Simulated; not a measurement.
# Ge2Sb2Te5: interstitial Li, part 2 of 4

What does interstitial Li do to the electrons of Ge2Sb2Te5 (Cm host)? The defect is relaxed in a supercell and its densities are compared with the perfect crystal's.

DFT PBE, scalar-relativistic, plane waves, PAW. The steps go on from the part before.

### 3 Relaxing the defect cell

Atoms within 3.2 Å of the site are nudged at random by about 0.03 Å, and the nearest get small starting moments, so that symmetry and spin can break.

input.yaml: that of step 2 with these lines changed.

```diff
@@ -9,3 +9,3 @@
     - { symbol: Ge, position: [0.997343, 0.756851, 0.256851] }
-    - { symbol: Ge, position: [0.997343, 0.256851, 0.756851] }
+    - { symbol: Ge, position: [0.9949768335, 0.2575342589, 0.7587412992], spin: 0.5 }
     - { symbol: Ge, position: [0.284287, 0.951771, 0.951771] }
@@ -13,4 +13,4 @@
     - { symbol: Ge, position: [0.784287, 0.951771, 0.451771] }
-    - { symbol: Ge, position: [0.784287, 0.451771, 0.951771] }
-    - { symbol: Sb, position: [0.11187, 0.152741, 0.152741] }
+    - { symbol: Ge, position: [0.7832519916, 0.449687292, 0.9556233729] }
+    - { symbol: Sb, position: [0.1113271656, 0.1530257598, 0.1530403763] }
     - { symbol: Sb, position: [0.11187, 0.652741, 0.652741] }
@@ -29,4 +29,4 @@
     - { symbol: Te, position: [0.706519, 0.801642, 0.301642] }
-    - { symbol: Te, position: [0.706519, 0.301642, 0.801642] }
-    - { symbol: Te, position: [0.008324, 0.999056, 0.999056] }
+    - { symbol: Te, position: [0.7067928955, 0.3027801645, 0.7971837799], spin: 0.5 }
+    - { symbol: Te, position: [0.0101192031, 0.9949117904, 1.001686086] }
     - { symbol: Te, position: [0.008324, 0.499056, 0.499056] }
@@ -39,5 +39,8 @@
     - { symbol: Te, position: [0.094702, 0.895866, 0.395866] }
-    - { symbol: Te, position: [0.094702, 0.395866, 0.895866] }
+    - { symbol: Te, position: [0.0926142153, 0.3985423692, 0.8960586555], spin: 0.5 }
     - { symbol: Te, position: [0.594702, 0.895866, 0.895866] }
     - { symbol: Te, position: [0.594702, 0.395866, 0.395866] }
+    - { symbol: Li, position: [0.9239494351, 0.2452538716, 0.9173774465], spin: 0.5 }
+magnetization:
+  spin_polarized: true
 basis:
@@ -55,5 +58,10 @@
   stress: false
-  eigenvalues: true
+  eigenvalues: false
   bader: false
-  write_density: true
+  write_density: false
   volumetric_format: npy
+  populations: true
+relax:
+  adjacent_minimum: "off"
+  max_steps: 30
+  f_tol: 0.05
```

Launch:

```console
$ dft run input.yaml --threads 8 --pin off --max-ram 16384MiB --backend cpu --events-out ev --progress --plain --runs-dir out
```

Standard output:

```text
settings of this run that can trade accuracy for cost: output.eigenvalues: false. Do not mix this run's numbers with those of runs without the same settings; the input reference describes each key
Warning: RAYON_NUM_THREADS=8 ignored (pool sized by the plan → 8); use --threads N
Engine: dft, x86_64-unknown-linux-gnu
Pseudopotentials: kind: paw
Pseudopotential: Ge, paw, valence charge 14, recommended cutoff 420 eV (normal), Ge.paw
Pseudopotential: Sb, paw, valence charge 15, recommended cutoff 420 eV (normal), Sb.paw
Pseudopotential: Te, paw, valence charge 16, recommended cutoff 420 eV (normal), Te.paw
Pseudopotential: Li, paw, valence charge 3, recommended cutoff 420 eV (normal), Li.paw
Functional definition: PBE
  parameter kappa = 0.804
  parameter beta = 0.06672455060314922
  exchange = pbe_x(kappa = kappa, mu = beta*pi^2/3)
  correlation = pbe_c(beta = beta)
Crystal: 37 atoms, lattice volume = 1148.691 Å³
Basis set: ecut = 420 eV, 22449 PW (Γ), exchange–correlation on 144×160×160 points (8 copies of the dense FFT grid, shifted against one another)
Bands: 335, of which v1, the nominal top of the filled ones, is band 278 counted from 1 (277 counted from 0)
Symmetry: 1 space group operations
Space group: P1 (ITA 1), of the structure as read, at distance tolerance 1.0e-4 Å
Magnetic group: BNS 1.1 (UNI 1), of the structure as read, at distance tolerance 1.0e-4 Å
k-points: 1
Non-local potential: Ge, projectors of the file, l = 0: 2, l = 1: 2, l = 2: 3, l = 3: 1
Non-local potential: Sb, projectors of the file, l = 0: 2, l = 1: 2, l = 2: 2, l = 3: 2
Non-local potential: Te, projectors of the file, l = 0: 2, l = 1: 2, l = 2: 2, l = 3: 2
Non-local potential: Li, projectors of the file, l = 0: 3, l = 1: 2, l = 2: 1
PAW form: soft (Blöchl's): semilocal exchange-correlation on the pseudo side does not see the compensation charge
PAW one-centre angular grid: Ge, 590 points (default); XC on 64 Gauss nodes
PAW one-centre angular grid: Sb, 590 points (default); XC on 64 Gauss nodes
PAW one-centre angular grid: Te, 590 points (default); XC on 64 Gauss nodes
PAW one-centre angular grid: Li, 110 points (default); XC on 64 Gauss nodes
Initial density: superposition of atomic densities (chi_scale 0.1, normalization cell, long waves kept (reshape's long-wave potential 0.09 eV rms))
Starting moments: Σ|m| = 2 μB on 4 of 37 sites
Initial wavefunctions: pseudopotential atomic-orbital guess
Functional: x = pbe(κ = 0.804, μ = 0.2195149727645171), c = pbe(β = 0.06672455060314922)
SCF iter   1: F=—  HF=-226041.366441 eV  |F-HF|=—  |Δ(HF+E_count)|=         —  Δρ=1.56e-2 (↑1.39e-2 ↓1.56e-2)  dr2=1.72e1  dr2_m=1.28e0  M=0.527 μB ∫|m|=0.603 μB  β_m=0.30  ethr=3.10e-3  ⟨swp⟩=6.0  Hψ=2442  notcnv=0  defer=25
preconditioner: auto → Resta (q_TF=auto, 2.417 Å⁻¹)  ε∞=4.4  [insulator: Δε(μ)=0.051 eV  Ē_g=8.288 eV  σ=0.050 eV  W_gap=0.53  n_scr=268 (ndim 8)  ℏωp=15.2 eV  f_vac=0.039  D(μ)=17.45/eV (n_scr^D=82)  ε∞_Penn≈4.4]
spin=Collinear: Resta preconditioning applied to the charge; magnetization (m = ρ↑ − ρ↓) channel mixes plain (no charge-response kernel on spin).
SCF iter   2: F=—  HF=-226039.117452 eV  |F-HF|=—  |Δ(HF+E_count)|=    2.25e0  Δρ=1.04e-2 (↑9.65e-3 ↓1.04e-2)  dr2=4.62e0  dr2_m=6.37e-1  M=0.516 μB ∫|m|=0.585 μB  β_m=0.30  ethr=3.10e-3  ⟨swp⟩=2.0  Hψ=781  notcnv=0  defer=97
SCF iter   3: F=—  HF=-226038.439309 eV  |F-HF|=—  |Δ(HF+E_count)|=   6.78e-1  Δρ=6.46e-3 (↑6.46e-3 ↓6.41e-3)  dr2=1.02e0  dr2_m=3.23e-1  M=0.132 μB ∫|m|=0.232 μB  β_m=0.30  ethr=8.32e-4  ⟨swp⟩=4.5  Hψ=835  notcnv=0  defer=103
SCF iter   4: F=—  HF=-226038.422922 eV  |F-HF|=—  |Δ(HF+E_count)|=   1.64e-2  Δρ=4.64e-3 (↑4.48e-3 ↓4.64e-3)  dr2=4.31e-1  dr2_m=1.59e-1  M=0.438 μB ∫|m|=0.494 μB  β_m=0.30  ethr=1.85e-4  ⟨swp⟩=3.5  Hψ=786  notcnv=0  defer=98
SCF iter   5: F=—  HF=-226038.431313 eV  |F-HF|=—  |Δ(HF+E_count)|=   8.39e-3  Δρ=3.02e-3 (↑2.95e-3 ↓3.02e-3)  dr2=2.00e-1  dr2_m=7.96e-2  M=0.536 μB ∫|m|=0.593 μB  β_m=0.30  ethr=7.76e-5  ⟨swp⟩=2.0  Hψ=1003  notcnv=0  defer=98
SCF iter   6: F=—  HF=-226038.439545 eV  |F-HF|=—  |Δ(HF+E_count)|=   8.23e-3  Δρ=2.06e-3 (↑2.06e-3 ↓2.02e-3)  dr2=5.89e-2  dr2_m=4.00e-2  M=0.448 μB ∫|m|=0.511 μB  β_m=0.30  ethr=3.60e-5  ⟨swp⟩=2.0  Hψ=765  notcnv=0  defer=98
Mixer restart at iter 6: flushing history
spin-set hold released at iteration 6 (site moments contracting): the magnetisation degrees of freedom join the quasi-Newton model from the next iteration; the mixer history was flushed
SCF iter   7: F=—  HF=-226038.444506 eV  |F-HF|=—  |Δ(HF+E_count)|=   4.96e-3  Δρ=1.48e-3 (↑1.48e-3 ↓1.43e-3)  dr2=2.12e-2  dr2_m=2.05e-2  M=0.600 μB ∫|m|=0.659 μB  β_m=0.48  ethr=1.06e-5  ⟨swp⟩=1.0  Hψ=670  notcnv=0  defer=98
SCF iter   8: F=—  HF=-226038.451217 eV  |F-HF|=—  |Δ(HF+E_count)|=   6.71e-3  Δρ=8.32e-4 (↑8.01e-4 ↓8.32e-4)  dr2=1.49e-2  dr2_m=6.12e-3  M=0.586 μB ∫|m|=0.660 μB  β_m=0.66  ethr=3.83e-6  ⟨swp⟩=2.0  Hψ=1132  notcnv=0  defer=98
SCF iter   9: F=—  HF=-226038.457312 eV  |F-HF|=—  |Δ(HF+E_count)|=   6.09e-3  Δρ=3.43e-4 (↑3.43e-4 ↓1.90e-4)  dr2=1.19e-2  dr2_m=4.47e-4  M=0.749 μB ∫|m|=0.850 μB  β_m=0.58  ethr=2.68e-6  ⟨swp⟩=2.0  Hψ=1129  notcnv=0  defer=98
SCF iter  10: F=—  HF=-226038.457140 eV  |F-HF|=—  |Δ(HF+E_count)|=   1.72e-4  Δρ=2.08e-4 (↑2.08e-4 ↓1.39e-4)  dr2=1.32e-3  dr2_m=2.39e-4  M=0.761 μB ∫|m|=0.871 μB  β_m=0.79  ethr=2.14e-6  ⟨swp⟩=2.0  Hψ=680  notcnv=0  defer=98
SCF iter  11: F=—  HF=-226038.458153 eV  |F-HF|=—  |Δ(HF+E_count)|=   1.01e-3  Δρ=9.92e-5 (↑9.92e-5 ↓9.09e-5)  dr2=8.99e-4  dr2_m=5.45e-5  M=0.815 μB ∫|m|=0.949 μB  β_m=0.83  ethr=2.39e-7  ⟨swp⟩=2.0  Hψ=978  notcnv=0  defer=98
SCF iter  12: F=—  HF=-226038.458321 eV  |F-HF|=—  |Δ(HF+E_count)|=   1.69e-4  Δρ=6.46e-5 (↑5.18e-5 ↓6.46e-5)  dr2=4.63e-5  dr2_m=3.38e-5  M=0.848 μB ∫|m|=0.994 μB  β_m=0.92  ethr=1.62e-7  ⟨swp⟩=2.0  Hψ=769  notcnv=0  defer=98
SCF iter  13: F=—  HF=-226038.458494 eV  |F-HF|=—  |Δ(HF+E_count)|=   1.73e-4  Δρ=8.36e-5 (↑8.36e-5 ↓5.59e-5)  dr2=7.01e-5  dr2_m=5.02e-5  M=0.875 μB ∫|m|=1.023 μB  β_m=0.92  ethr=8.35e-9  ⟨swp⟩=4.0  Hψ=1696  notcnv=0
SCF iter  14: F=—  HF=-226038.458782 eV  |F-HF|=—  |Δ(HF+E_count)|=   2.88e-4  Δρ=1.05e-4 (↑1.05e-4 ↓5.44e-5)  dr2=2.37e-4  dr2_m=6.35e-5  M=0.913 μB ∫|m|=1.061 μB  β_m=0.96  ethr=8.35e-9  ⟨swp⟩=3.0  Hψ=981  notcnv=0  defer=98  recentre
SCF iter  15: F=-226038.458947 eV  HF=-226038.458934 eV  |F-HF|=1.31e-5  |Δ(HF+E_count)|=   1.51e-4  Δρ=6.96e-5 (↑6.29e-5 ↓6.96e-5)  dr2=9.14e-5  dr2_m=4.34e-5  M=0.935 μB ∫|m|=1.083 μB  β_m=0.63  ethr=8.35e-9  ⟨swp⟩=2.5  Hψ=900  notcnv=0  defer=98
SCF iter  16: F=-226038.459330 eV  HF=-226038.459373 eV  |F-HF|=4.26e-5  |Δ(HF+E_count)|=   4.39e-4  Δρ=5.99e-5 (↑5.99e-5 ↓2.39e-5)  dr2=1.01e-4  dr2_m=1.59e-5  M=0.976 μB ∫|m|=1.135 μB  β_m=0.79  ethr=8.35e-9  ⟨swp⟩=4.5  Hψ=1892  notcnv=0
SCF iter  17: F=-226038.458760 eV  HF=-226038.459045 eV  |F-HF|=2.84e-4  |Δ(HF+E_count)|=   3.29e-4  Δρ=1.09e-4 (↑7.46e-5 ↓1.09e-4)  dr2=5.01e-4  dr2_m=7.14e-5  M=0.995 μB ∫|m|=1.180 μB  β_m=0.99  ethr=8.35e-9  ⟨swp⟩=3.5  Hψ=1331  notcnv=0  defer=98  recentre
SCF iter  18: F=-226038.459280 eV  HF=-226038.459285 eV  |F-HF|=5.53e-6  |Δ(HF+E_count)|=   2.41e-4  Δρ=6.08e-5 (↑4.80e-5 ↓6.08e-5)  dr2=7.66e-5  dr2_m=2.84e-5  M=0.993 μB ∫|m|=1.171 μB  β_m=0.99  ethr=8.35e-9  ⟨swp⟩=3.0  Hψ=974  notcnv=0  defer=98
SCF iter  19: F=-226038.459339 eV  HF=-226038.459357 eV  |F-HF|=1.83e-5  |Δ(HF+E_count)|=   7.17e-5  Δρ=4.15e-5 (↑2.98e-5 ↓4.15e-5)  dr2=5.01e-5  dr2_m=1.15e-5  M=0.975 μB ∫|m|=1.133 μB  β_m=0.73  ethr=8.35e-9  ⟨swp⟩=5.0  Hψ=2019  notcnv=0
SCF iter  20: F=-226038.459410 eV  HF=-226038.459416 eV  |F-HF|=6.00e-6  |Δ(HF+E_count)|=   5.92e-5  Δρ=2.23e-5 (↑1.68e-5 ↓2.23e-5)  dr2=1.57e-5  dr2_m=3.42e-6  M=0.981 μB ∫|m|=1.143 μB  β_m=0.71  ethr=8.35e-9  ⟨swp⟩=4.0  Hψ=1619  notcnv=0
SCF iter  21: F=-226038.459438 eV  HF=-226038.459438 eV  |F-HF|=5.78e-8  |Δ(HF+E_count)|=   2.18e-5  Δρ=4.37e-6 (↑2.80e-6 ↓4.37e-6)  dr2=3.79e-7  dr2_m=1.19e-7  M=0.987 μB ∫|m|=1.154 μB  ethr=2.82e-9  ⟨swp⟩=4.0  Hψ=1689  notcnv=0
at 2 of the mixer's solves, the last at iteration 15, it left a direction of its history that read negative out of its fit and stepped the other way along it
SCF 1 converged in 21 iterations: F = -226038.459438 eV  dr2 = 3.79e-7
relax step   1: F+E_penalty+E_count = -226038.45943811 eV  Δ(F+E_penalty+E_count) = +0.000e0 eV  max|allowed force component| = 4.407e0 eV/Å  Δτ_max = 0.0000 Å  (21 SCF iters, dr2 threshold 6.25e-5 eV, accepted)
[... from here on, the SCF cycles and remarks between the steps are left out, and one step in 5 is shown ...]
relax step   2: F+E_penalty+E_count = -226039.98878165 eV  Δ(F+E_penalty+E_count) = -1.529e0 eV  max|allowed force component| = 2.250e0 eV/Å  Δτ_max = 0.1948 Å  (10 SCF iters, dr2 threshold 1.00e-4 eV, accepted)
relax step   5: F+E_penalty+E_count = -226041.59901379 eV  Δ(F+E_penalty+E_count) = -3.355e-1 eV  max|allowed force component| = 2.519e-1 eV/Å  Δτ_max = 0.1948 Å  (7 SCF iters, dr2 threshold 6.28e-5 eV, accepted)
relax step  10: F+E_penalty+E_count = -226042.14156564 eV  Δ(F+E_penalty+E_count) = -6.881e-2 eV  max|allowed force component| = 1.761e-1 eV/Å  Δτ_max = 0.1985 Å  (7 SCF iters, dr2 threshold 2.15e-5 eV, accepted)
relax step  15: F+E_penalty+E_count = -226042.49722486 eV  Δ(F+E_penalty+E_count) = -5.864e-2 eV  max|allowed force component| = 1.351e-1 eV/Å  Δτ_max = 0.1964 Å  (6 SCF iters, dr2 threshold 2.66e-5 eV, accepted)
relax step  20: F+E_penalty+E_count = -226042.68309572 eV  Δ(F+E_penalty+E_count) = -3.066e-2 eV  max|allowed force component| = 1.375e-1 eV/Å  Δτ_max = 0.0960 Å  (12 SCF iters, accepted)
relax step  25: F+E_penalty+E_count = -226042.76236514 eV  Δ(F+E_penalty+E_count) = -1.178e-2 eV  max|allowed force component| = 8.031e-2 eV/Å  Δτ_max = 0.1694 Å  (11 SCF iters, accepted)
relax step  28: F+E_penalty+E_count = -226042.78695860 eV  Δ(F+E_penalty+E_count) = -5.201e-3 eV  max|allowed force component| = 3.837e-2 eV/Å  Δτ_max = 0.0392 Å  (7 SCF iters, accepted)
SCF converged after 7 iterations
Magnetization: 0.9157 μB (277.9578 up, 277.0422 down)
Absolute magnetization: 1.0714 μB (∫|ρ↑−ρ↓|, with the PAW one-centre terms)
Spin contamination: 0.0029 ħ² per cell (⟨S²⟩ above its minimum at these occupations)
Per-site moments (μB) at R_I (Å): [(0.010642826315046887, 1.1231698820537097), (0.010498200663236508, 1.1140941159586248), (0.0051509744073990485, 1.1130074802643872), (0.01333442996138121, 1.1515723963551774), (0.0018598963513763503, 1.1314534325696863), (0.00413633767877019, 1.1302838856287132), (0.021100364526329532, 1.1360984150095599), (0.02014777517165104, 1.1338437462646351), (0.0028767249522392165, 1.2205701078714546), (-0.0007544137267153117, 1.2147920770492437), (0.019089660337646926, 1.2388100928611252), (0.01913167674168349, 1.1922732094262192), (0.0026650157079963015, 1.1781438132387176), (0.004326097621841629, 1.1904327283278862), (0.08785111160125525, 1.236944447590968), (0.08394676983634299, 1.2011123987662917), (0.0010311905437232081, 1.159443589665943), (0.003676147233873905, 1.160535323690206), (0.040061487223555944, 1.157621875383391), (0.026503124557582497, 1.1586801346672368), (0.008896729539561261, 1.1557425805601416), (0.01033969438981903, 1.1653945782809982), (0.009739000534407388, 1.1755288804708572), (0.0053564745437031346, 1.1790242153225947), (-0.00048177574608182185, 1.1314534325696863), (-0.0013685588556402377, 1.1302838856287132), (0.01034747156354061, 1.1360984150095599), (0.0018799023824807347, 1.1338437462646351), (0.0005891738783074831, 1.1647575196772173), (0.0010962254728659384, 1.1720826931424857), (0.0385724760511727, 1.1614282493175923), (-0.0011771816903822202, 1.159329011536394), (0.0047500717051543, 1.1130074802643872), (0.011858217814160646, 1.1515723963551774), (0.004051729211495594, 1.1231698820537097), (-0.0017725738867438031, 1.1140941159586248), (0.0014833838265929163, 1.1790242153225947)]
Free energy (F): -226042.786959 eV
Harris-Foulkes:  -226042.786959 eV  (|F-HF|=1.40e-9)
Internal energy: -226042.780598 eV  (E = F + TS)
E sigma→0 (E₀):  -226042.783778 eV
Entropy (-TS):   -0.006360 eV (-0.172 meV/atom)
Fermi energy:    8.564277 eV
--- Per-component energies (eV) ---
  E_band       = -8140.976624
  E_kinetic    = 6159.538028
  E_local      = -61425.894304  (includes V_loc(G=0)·N_el)
  E_nonlocal   = -34.172763
  E_hartree    = 32258.504929
  E_xc         = -4206.601715
  E_vxc        = -3377.776587  (∫ρ·V_xc dr)
  E_paw        = -145979.699259  (= ΣΔE_a)
  E_vpaw       = -13979.680459  (= ΣTr[D̂ρ^β])
  E_aug_tail   = -0.001241  (compensation charges beyond the density's cutoff)
  E_ewald      = -52814.454275
  E_smearing   = -0.006360  (= −TS)
  E_closure    = 0.000000  (closes the sum)
  Σ components = -226042.786959   (vs F -226042.786959, Δ=0.00e0)
--- Forces (eV/Å), atoms counted from 1 ---
  atom   1  Ge    -0.03836834     0.00995286     0.00715879
  atom   2  Ge    -0.00528860    -0.00834216    -0.01473250
  atom   3  Ge    -0.00887414     0.00422919     0.01203759
  atom   4  Ge     0.01000043    -0.00896157    -0.01520377
  atom   5  Ge    -0.00631001    -0.00459993    -0.00515043
  atom   6  Ge     0.00369461    -0.00060733    -0.00011633
  atom   7  Ge    -0.01082765    -0.01121039    -0.01133132
  atom   8  Ge     0.00059495     0.01233639    -0.00340450
  atom   9  Sb     0.00505079     0.00067282     0.00466397
  atom  10  Sb     0.01826597    -0.01978773    -0.00730184
  atom  11  Sb    -0.01410288     0.01504827     0.00278206
  atom  12  Sb    -0.02089333    -0.01115257    -0.01136681
  atom  13  Sb     0.00565082    -0.02017052     0.01182029
  atom  14  Sb     0.01017504    -0.01744877     0.01138465
  atom  15  Sb     0.00001157    -0.00941823    -0.00692442
  atom  16  Sb    -0.01863754     0.00534361     0.00937510
  atom  17  Te    -0.00196740     0.02537863     0.00192121
  atom  18  Te    -0.01776830     0.01437406     0.01549952
  atom  19  Te     0.00515438     0.00051265    -0.00148650
  atom  20  Te     0.01459824     0.02601869     0.00260490
  atom  21  Te     0.02072551     0.00772472     0.01082383
  atom  22  Te    -0.00127320    -0.00185708     0.01605927
  atom  23  Te    -0.00847244    -0.00585407    -0.00271020
  atom  24  Te     0.00991396     0.00863927    -0.00640323
  atom  25  Te     0.01282902    -0.01308516    -0.01662042
  atom  26  Te    -0.00628629     0.00073603    -0.00721149
  atom  27  Te     0.01030128    -0.01360318     0.00310403
  atom  28  Te     0.00014527    -0.00291405     0.00420632
  atom  29  Te     0.01698735    -0.00319086     0.00019735
  atom  30  Te     0.00281913     0.02014496     0.00183927
  atom  31  Te     0.01169229     0.01071263    -0.01354939
  atom  32  Te     0.01032593    -0.01760146    -0.00067753
  atom  33  Te     0.00560920    -0.00187461    -0.00042352
  atom  34  Te    -0.01275393     0.02049972     0.01398850
  atom  35  Te    -0.00131416    -0.00632565    -0.01085500
  atom  36  Te    -0.00261914     0.01000054     0.00990321
  atom  37  Li     0.00119102    -0.01431491    -0.00392870
  max |Σ_I F_I| component: 2.80e-5 eV/Å
--- Relaxed structure (28 steps of the walk, 27 accepted, 0 SCFs on fresh bases) ---
  F+E_penalty+E_count = -226042.78695860 eV   max|allowed force component| = 3.837e-2 eV/Å
  atoms:
    - { symbol: Ge, position: [0.4747643148650964, 0.7533142284334033, 0.7255976747995116] }
    - { symbol: Ge, position: [0.5142337866667761, 0.27938380077936076, 0.25947175054676763] }
    - { symbol: Ge, position: [0.9885944054968866, 0.7820981395255797, 0.24380770451037492] }
    - { symbol: Ge, position: [0.9833880498498139, 0.23960430625612927, 0.7328289381210297] }
    - { symbol: Ge, position: [0.29267177486740403, 0.9747071168437094, 0.9881720408857746] }
    - { symbol: Ge, position: [0.3001390280187857, 0.4336664747990925, 0.4827391795618585] }
    - { symbol: Ge, position: [0.7820034500482727, 0.9315799806203126, 0.4745313268891638] }
    - { symbol: Ge, position: [0.7992300891761763, 0.471329221716029, 0.9837931796488808] }
    - { symbol: Sb, position: [0.1207741631294108, 0.21401663230867568, 0.13851739746315808] }
    - { symbol: Sb, position: [0.11302748078436131, 0.6663569700967873, 0.6479751257492828] }
    - { symbol: Sb, position: [0.6230867779484331, 0.16030886475761447, 0.6469383497566956] }
    - { symbol: Sb, position: [0.612636117149917, 0.6898628941797054, 0.13022916675593707] }
    - { symbol: Sb, position: [0.3834819538073526, 0.3185292761969552, 0.8241983260950099] }
    - { symbol: Sb, position: [0.38334543248944614, 0.835792797228186, 0.3340401112260091] }
    - { symbol: Sb, position: [0.9145652848441653, 0.3546958185146979, 0.353500670810746] }
    - { symbol: Sb, position: [0.8847175078937719, 0.8031396197484355, 0.8081804602350411] }
    - { symbol: Te, position: [0.42400371230013056, 0.11574654992656208, 0.10569395512525107] }
    - { symbol: Te, position: [0.415481851761235, 0.5965329718051108, 0.598310941267589] }
    - { symbol: Te, position: [0.9122409481296427, 0.09313370979162261, 0.598222321265542] }
    - { symbol: Te, position: [0.9108467569820535, 0.6187173304981111, 0.10375150791132592] }
    - { symbol: Te, position: [0.21293336234890847, 0.803407941592681, 0.798253958766756] }
    - { symbol: Te, position: [0.23311282882407128, 0.33299387437378675, 0.303600367140232] }
    - { symbol: Te, position: [0.708868647261508, 0.8412954219872257, 0.28634698251228313] }
    - { symbol: Te, position: [0.7167432252115974, 0.3015655583170113, 0.8057448137339118] }
    - { symbol: Te, position: [0.028414316200782164, 1.0274830696885355, 1.0377975905770058] }
    - { symbol: Te, position: [0.029350654183939118, 0.4842722880798519, 0.5137043663250391] }
    - { symbol: Te, position: [0.5154882864399077, 0.9934624829692679, 0.5110904019550279] }
    - { symbol: Te, position: [0.5279169039308227, 0.5071741112466217, 1.0314660150298622] }
    - { symbol: Te, position: [0.2941295448806978, 0.7142757607543588, 0.17213599387318432] }
    - { symbol: Te, position: [0.299173528021792, 0.17804302787208687, 0.6818235535051269] }
    - { symbol: Te, position: [0.7813057012670808, 0.6716547166578244, 0.6573767108928389] }
    - { symbol: Te, position: [0.8190502344767231, 0.22366834685924603, 0.1883064677032798] }
    - { symbol: Te, position: [0.0963538342261604, 0.8954682038012765, 0.38687084851071063] }
    - { symbol: Te, position: [0.09038173219366585, 0.38092598189595134, 0.8592224475933363] }
    - { symbol: Te, position: [0.6034232401854286, 0.8710393073188292, 0.857854639977802] }
    - { symbol: Te, position: [0.617982635236794, 0.4002618331971286, 0.3974359112632402] }
    - { symbol: Li, position: [0.7121251786009856, 0.08429987576223208, 1.052252818315409] }
--- Löwdin populations: 37 sites ---
  site symbol       q [e]    m [muB]
     0     Ge     14.0859     0.0259
     1     Ge     14.1078     0.0265
     2     Ge     14.0919     0.0093
     3     Ge     14.0847     0.0201
     4     Ge     14.0932     0.0047
     5     Ge     14.1100     0.0115
     6     Ge     14.1060     0.0295
     7     Ge     14.1080     0.0325
     8     Sb     14.7038     0.0047
     9     Sb     14.7462    -0.0013
    10     Sb     14.7229     0.0361
    11     Sb     14.7230     0.0380
    12     Sb     14.7806     0.0042
    13     Sb     14.7605     0.0081
    14     Sb     14.7898     0.1651
    15     Sb     14.8284     0.1795
    16     Te     16.1010     0.0017
    17     Te     15.9657     0.0055
    18     Te     15.9849     0.0619
    19     Te     15.9938     0.0376
    20     Te     16.1443     0.0158
    21     Te     16.0539     0.0164
    22     Te     16.1409     0.0169
    23     Te     16.2343     0.0108
    24     Te     15.9953    -0.0001
    25     Te     15.9647    -0.0031
    26     Te     16.0040     0.0214
    27     Te     15.9524     0.0041
    28     Te     15.9565     0.0007
    29     Te     15.8800     0.0019
    30     Te     15.9124     0.0677
    31     Te     16.0669    -0.0023
    32     Te     15.9715     0.0090
    33     Te     15.9677     0.0253
    34     Te     15.9646     0.0064
    35     Te     15.9586    -0.0055
    36     Li      2.4282     0.0002
  spilling = 0.002731 (of n_electrons = 555.000000)
settings of this run that can trade accuracy for cost: output.eigenvalues: false. Do not mix this run's numbers with those of runs without the same settings; the input reference describes each key
```

It took 2.1 min on 8 threads of Intel Xeon 6975P-C (Granite Rapids), shared host; peak memory 2.5 GiB.

```csv
step,energy from step 1 (eV),largest force component (eV/Å)
1,0.000,4.407
2,-1.529,2.250
3,-2.416,0.924
4,-2.804,0.610
5,-3.140,0.252
6,-3.315,0.196
7,-3.453,0.175
8,-3.548,0.172
9,-3.613,0.159
10,-3.682,0.176
11,-3.774,0.152
12,-3.850,0.157
13,-3.916,0.176
14,-3.979,0.169
15,-4.038,0.135
16,-4.090,0.109
17,-4.143,0.117
18,-4.193,0.174
19,-4.159,0.637
20,-4.224,0.137
21,-4.242,0.101
22,-4.255,0.165
23,-4.271,0.171
24,-4.291,0.088
25,-4.303,0.080
26,-4.314,0.079
27,-4.322,0.057
28,-4.328,0.038
```

[end of part 2 of 4]
